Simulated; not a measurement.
# Sr2Si6N: one candidate of a structure search

Where does this trial cell of Sr2Si6N go when cell and atoms are let free?

Computed with an electronic-structure code (DFT PBE, scalar-relativistic, plane waves, PAW, unless a step's input says otherwise).

1 further run of the same task is left out (it didn't finish).

### 1 The structure to begin with

It takes space group Fm-3m (No. 225, cubic). Conventional cell: a = 8.353 Å, b = 8.353 Å, c = 8.353 Å, α = 90.00°, β = 90.00°, γ = 90.00°. Sr (site symmetry -43m) has 12 Si at 2.96 Å as nearest neighbours. Si (site symmetry 4mm) has 1 N at 1.95 Å as nearest neighbours. N (site symmetry m-3m) has 6 Si at 1.95 Å as nearest neighbours.

Structure file:

```
CELL_PARAMETERS angstrom
0.00000 4.17644 4.17644
4.17644 0.00000 4.17644
4.17644 4.17644 0.00000
ATOMIC_POSITIONS crystal
Sr 0.25000 0.25000 0.25000
Sr 0.75000 0.75000 0.75000
Si 0.76626 0.23374 0.23374
Si 0.23374 0.76626 0.76626
Si 0.23374 0.76626 0.23374
Si 0.76626 0.23374 0.76626
Si 0.23374 0.23374 0.76626
Si 0.76626 0.76626 0.23374
N 0.00000 0.00000 0.00000
```

The cell is invented: species swapped into a database cell of Rb2VCl6 (Fm-3m, No. 225), with Sr on the Rb sites, N on the V sites and Si on the Cl sites. Its size is a rough estimate.

### 2 A first look at the guess

input.yaml

```yaml
crystal:
  lattice:
    - [0.0, 4.17644349, 4.17644349]
    - [4.17644349, 0.0, 4.17644349]
    - [4.17644349, 4.17644349, 0.0]
  atoms:
    - { symbol: Sr, position: [0.25, 0.25, 0.25] }
    - { symbol: Sr, position: [0.75, 0.75, 0.75] }
    - { symbol: Si, position: [0.76626456, 0.23373544, 0.23373544] }
    - { symbol: Si, position: [0.23373544, 0.76626456, 0.76626456] }
    - { symbol: Si, position: [0.23373544, 0.76626456, 0.23373544] }
    - { symbol: Si, position: [0.76626456, 0.23373544, 0.76626456] }
    - { symbol: Si, position: [0.23373544, 0.23373544, 0.76626456] }
    - { symbol: Si, position: [0.76626456, 0.76626456, 0.23373544] }
    - { symbol: "N", position: [0.0, 0.0, 0.0] }
basis:
  ecutwfc: 420
kpoints:
  mp_grid: { grid: [4, 4, 4] }
hamiltonian:
  xc: pbe
scf:
  occupations: { method: gaussian, width: 0.1 }
  lower_state_search: "off"
output:
  forces: true
  stress: true
  eigenvalues: true
```

The run is started by

```
dft run input.yaml --threads 1 --pin off --max-ram 2048MiB --backend cpu --events-out ev --progress --plain --runs-dir out
```

The log of the run, cut to the lines that bear on the results:

```text
Warning: RAYON_NUM_THREADS=1 ignored (pool sized by the plan → 1); use --threads N
[...]
Pseudopotentials: kind: paw
Pseudopotential: Sr, paw, valence charge 10, recommended cutoff 420 eV (normal), Sr.paw
Pseudopotential: Si, paw, valence charge 4, recommended cutoff 420 eV (normal), Si.paw
Pseudopotential: N, paw, valence charge 5, recommended cutoff 420 eV (normal), N.paw
Functional definition: PBE
[...]
Crystal: 9 atoms, lattice volume = 145.697 Å³
Basis set: ecut = 420 eV, 2741 PW (Γ), exchange–correlation on 80×80×80 points (8 copies of the dense FFT grid, shifted against one another)
Bands: 34, of which v1, the nominal top of the filled ones, is band 25 counted from 1 (24 counted from 0)
Symmetry: 48 space group operations
[...]
Entropy (-TS):   -0.026329 eV (-2.925 meV/atom)
Fermi energy:    10.690531 eV
[...]
--- Forces (eV/Å), atoms counted from 1 ---
  atom   1  Sr    -0.00000000     0.00000000     0.00000000
  atom   2  Sr    -0.00000000     0.00000000     0.00000000
  atom   3  Si     0.30512472     0.00000000    -0.00000000
  atom   4  Si    -0.30512472     0.00000000    -0.00000000
  atom   5  Si    -0.00000000     0.30512472     0.00000000
  atom   6  Si     0.00000000    -0.30512472    -0.00000000
  atom   7  Si     0.00000000    -0.00000000     0.30512472
  atom   8  Si    -0.00000000    -0.00000000    -0.30512472
[...]
--- Stress (GPa, compression-positive) ---
       16.555395       0.000000       0.000000
       -0.000000      16.555395       0.000000
       -0.000000       0.000000      16.555395
  P = ⅓ Tr σ = 16.5554 GPa (165.554 kbar)
--- Band table (eV; the first three rows and the last of 8) ---
[...]
```

Wall time 2.6 s (1 thread of Arm Neoverse V2, shared host); peak memory 0.37 GiB.

The probe gives pressure 16.6 GPa, largest force 0.31 eV/Å, gap on this mesh none (metal). A cheap, loose relaxation comes first.

### 3 Spin check on a coarse mesh

Changes to input.yaml since step 2:

```diff
@@ -14,3 +14,3 @@
     - { symbol: Si, position: [0.76626456, 0.76626456, 0.23373544] }
-    - { symbol: "N", position: [0.0, 0.0, 0.0] }
+    - { symbol: "N", position: [0.0, 0.0, 0.0], spin: 1.0 }
 basis:
@@ -28 +28,4 @@
   eigenvalues: true
+  populations: true
+magnetization:
+  spin_polarized: true
```

The run is started by

```
dft run input.yaml --threads 1 --pin off --max-ram 2048MiB --backend cpu --events-out ev --progress --plain --runs-dir out
```

The log of the run, cut to the lines that bear on the results:

```text
[...]
SCF converged after 14 iterations
Magnetization: 0.0000 μB (24.5000 up, 24.5000 down)
Absolute magnetization: 0.0000 μB (∫|ρ↑−ρ↓|, with the PAW one-centre terms)
Spin contamination: 0.0000 ħ² per cell (⟨S²⟩ above its minimum at these occupations)
[...]
Free energy (F): -11282.269119 eV
[...]
E sigma→0 (E₀):  -11282.255954 eV
Entropy (-TS):   -0.026331 eV (-2.926 meV/atom)
Fermi energy:    10.690524 eV
[...]
--- Band table (eV; the first three rows and the last of 16) ---
[...]
--- Löwdin populations: 9 sites ---
  site symbol       q [e]    m [muB]
     0     Sr      8.2793     0.0000
     1     Sr      8.2793     0.0000
     2     Si      4.2240     0.0000
     3     Si      4.2240     0.0000
     4     Si      4.2240     0.0000
     5     Si      4.2240     0.0000
     6     Si      4.2240     0.0000
     7     Si      4.2240     0.0000
     8      N      5.8135     0.0000
  spilling = 0.026206 (of n_electrons = 49.000000)
```

It took 8 s on 1 thread of Arm Neoverse V2, shared host; peak memory 0.41 GiB.

By site:

| atom | Löwdin electrons |
| --- | --- |
| Sr1 | 8.28 |
| Sr2 | 8.28 |
| Si3 | 4.22 |
| Si4 | 4.22 |
| Si5 | 4.22 |
| Si6 | 4.22 |
| Si7 | 4.22 |
| Si8 | 4.22 |
| N9 | 5.81 |

The Löwdin counts miss 1.28 of the 49 electrons, which the atomic orbitals do not span, so they are no charges.

The same cell is solved with trial moments on N. The largest site moment that stays is 0.00 μB and the cell's total 0.00 μB. The workflow keeps spin only above 0.25 μB on a site, so the next run goes without spin.

[end of part 1 of 3]
